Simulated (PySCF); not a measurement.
# revPBE/def2-TZVP (core potential) run of CsI (SMILES [I][Cs])

Aim: the vertical ionisation energy of CsI at revPBE/def2-TZVP (core potential), from 2 runs. 

The results are computed with PySCF 2.14.0.

6 further runs of the same task are left out: 6 set aside as unsound or not needed.

### 1 The system as given

The species is CsI (2 atoms), meant as a singlet with charge 0. SMILES: `[I][Cs]`. Geometry: the measured bond length.

Bond lengths: I1–Cs2 3.315 Å.

### 2 The energy at revPBE/def2-TZVP (core potential)

File input.py:

```python
from pyscf import gto, dft

mol = gto.M(
    atom='''
I      0.000000     0.000000     0.000000
Cs     0.000000     0.000000     3.315192
''',
    max_memory=1860,
    verbose=4,
    ecp='def2-svp',
    basis='def2-tzvp',
    spin=0,
)

ks = dft.RKS(mol)
ks.xc = 'revpbe'
ks.conv_tol = 1e-10
ks.grids.level = 5
ks.kernel()
if not ks.converged:
    ks = ks.newton().run(ks.mo_coeff, ks.mo_occ)

etot = ks.e_tot
print('E(%s) = %.9f' % ('REVPBE', etot))
```

On the command line:

```bash
$ OMP_NUM_THREADS=1 python input.py
```

The log of the run:

```text
PySCF version 2.14.0

[INPUT] num. atoms = 2
[INPUT] num. electrons = 34
[INPUT] charge = 0
[INPUT] spin (= nelec alpha-beta = 2S) = 0
[INPUT] symmetry False subgroup None
[INPUT] Mole.unit = angstrom
[INPUT] Symbol           X                Y                Z      unit          X                Y                Z       unit  Magmom
[INPUT]  1 I      0.000000000000   0.000000000000   0.000000000000 AA    0.000000000000   0.000000000000   0.000000000000 Bohr   0.0
[INPUT]  2 Cs     0.000000000000   0.000000000000   3.315192000000 AA    0.000000000000   0.000000000000   6.264804930349 Bohr   0.0

nuclear repulsion = 35.9149251256036
number of shells = 27
number of NR pGTOs = 135
number of NR cGTOs = 79
basis = def2-tzvp
ecp = def2-svp

******** <class 'pyscf.dft.rks.RKS'> ********
method = RKS
initial guess = minao
damping factor = 0
level_shift factor = 0
DIIS = <class 'pyscf.scf.diis.CDIIS'>
diis_start_cycle = 1
diis_space = 8
diis_damp = 0
SCF conv_tol = 1e-10
SCF conv_tol_grad = None
SCF max_cycles = 50
direct_scf = True
direct_scf_tol = 1e-13
XC library pyscf.dft.libxc version 7.0.0
    S. Lehtola, C. Steigemann, M. J.T. Oliveira, and M. A.L. Marques.,  SoftwareX 7, 1–5 (2018)
XC functionals = revpbe
    Y. Zhang and W. Yang.,  Phys. Rev. Lett. 80, 890 (1998)
    J. P. Perdew, K. Burke, and M. Ernzerhof.,  Phys. Rev. Lett. 77, 3865 (1996)
    J. P. Perdew, K. Burke, and M. Ernzerhof.,  Phys. Rev. Lett. 78, 1396 (1997)
radial grids:
    Treutler-Ahlrichs [JCP 102, 346 (1995); DOI:10.1063/1.469408] (M4) radial grids

becke partition: Becke, JCP 88, 2547 (1988); DOI:10.1063/1.454033
pruning grids: <function nwchem_prune>
grids dens level: 5
symmetrized grids: False
atomic radii adjust function: <function treutler_atomic_radii_adjust>
small_rho_cutoff = 0
Set gradient conv threshold to 1e-05
Initial guess from minao.
tot grids = 97280
init E= -272.61467057162
  HOMO = -0.990764559321924  LUMO = -0.552125068700622  gap/eV = 11.93599
cycle= 1 E= -315.854947251236  delta_E= -43.2  |g|= 3.68  |ddm|= 18.8
  HOMO = -0.0205434412900691  LUMO = -0.0108862819185189  gap/eV = 0.26278
cycle= 2 E= -309.487526570476  delta_E= 6.37  |g|= 5.01  |ddm|= 10.2
  HOMO = -0.462314466046632  LUMO = -0.179535113680569  gap/eV = 7.69482
cycle= 3 E= -317.657288430709  delta_E= -8.17  |g|= 0.869  |ddm|= 6.69
  HOMO = -0.108619324068013  LUMO = -0.0809709081930379  gap/eV = 0.75235
cycle= 4 E= -317.765750743769  delta_E= -0.108  |g|= 0.782  |ddm|= 3.16
  HOMO = -0.174587618599133  LUMO = -0.0587035437081207  gap/eV = 3.15337
cycle= 5 E= -318.016554932693  delta_E= -0.251  |g|= 0.125  |ddm|=  1.9
  HOMO = -0.158229454702696  LUMO = -0.0658499354013236  gap/eV = 2.51377
cycle= 6 E= -318.017724365561  delta_E= -0.00117  |g|= 0.125  |ddm|= 0.272
  HOMO = -0.157767967071242  LUMO = -0.0654138881550095  gap/eV = 2.51308
cycle= 7 E= -318.020925653108  delta_E= -0.0032  |g|= 0.00841  |ddm|= 0.0932
  HOMO = -0.159873606905369  LUMO = -0.0652778861400609  gap/eV = 2.57408
cycle= 8 E= -318.020959860554  delta_E= -3.42e-05  |g|= 0.0029  |ddm|= 0.027
  HOMO = -0.159516733007655  LUMO = -0.0653035140053495  gap/eV = 2.56367
cycle= 9 E= -318.020962899182  delta_E= -3.04e-06  |g|= 0.000331  |ddm|= 0.00521
  HOMO = -0.159566744206498  LUMO = -0.0653017311991784  gap/eV = 2.56508
cycle= 10 E= -318.020962925214  delta_E= -2.6e-08  |g|= 4.99e-05  |ddm|= 0.000615
  HOMO = -0.159557059096985  LUMO = -0.0653047157194404  gap/eV = 2.56474
cycle= 11 E= -318.020962926508  delta_E= -1.29e-09  |g|= 3.64e-06  |ddm|= 0.000127
  HOMO = -0.159556035531706  LUMO = -0.0653049353972888  gap/eV = 2.56470
cycle= 12 E= -318.020962926515  delta_E= -7.11e-12  |g|= 6.23e-07  |ddm|= 9.56e-06
  HOMO = -0.159556242291321  LUMO = -0.065304928881412  gap/eV = 2.56471
Extra cycle  E= -318.020962926515  delta_E= 5.68e-14  |g|= 8.94e-07  |ddm|= 2.2e-06
converged SCF energy = -318.020962926515
E(REVPBE) = -318.020962927
```

It took 5.4 s on 1 thread of AMD EPYC 7R43 (Zen 3), shared host; peak memory 0.37 GiB.

### 3 The doublet cation, same level

File calc.py:

```python
from pyscf import gto, dft

mol = gto.M(
    atom='''
I      0.000000     0.000000     0.000000
Cs     0.000000     0.000000     6.264805
''',
    charge=1,
    ecp='def2-svp',
    verbose=3,
    max_memory=1860,
    unit='bohr',
    basis='def2-tzvp',
    spin=1,
)

ks = dft.UKS(mol, xc='revpbe')
ks.grids.level = 5
ks.conv_tol = 1e-10
ks.kernel()
if not ks.converged:
    ks = ks.newton().run(ks.mo_coeff, ks.mo_occ)

etot = ks.e_tot
print('E = %.10f Eh' % etot)
```

On the command line:

```bash
$ OMP_NUM_THREADS=1 python calc.py
```

The log of the run:

```text
WARN: HOMO -0.327955436523453 >= LUMO -0.327635551754387

converged SCF energy = -317.745894973277  <S^2> = 0.75273215  2S+1 = 2.0027303
E = -317.7458949733 Eh
```

Wall time 7.8 s (1 thread of AMD EPYC 7R43 (Zen 3), shared host); peak memory 0.38 GiB.

### 4 What came out

At revPBE/def2-TZVP (core potential):

| quantity | value |
| --- | --- |
| singlet CsI: total energy | -318.02096 Eh |
| singlet CsI: dipole moment | 11.00 D |
| singlet CsI: HOMO energy | -4.34 eV |
| singlet CsI: LUMO energy | -1.78 eV |
| singlet CsI: HOMO–LUMO gap | 2.56 eV |
| doublet cation: total energy | -317.74589 Eh |
| doublet cation: HOMO energy (highest over α and β) | -10.92 eV |
| doublet cation: LUMO energy (lowest over α and β) | -10.70 eV |
| doublet cation: ⟨S²⟩ | 0.753 |
| vertical ionisation energy (to the doublet cation) | 7.485 eV |

In words: The vertical ionisation energy comes to 7.48 eV (722 kJ/mol). −ε(HOMO) before ionisation, 4.34 eV, is 3.14 eV below this ionisation energy.
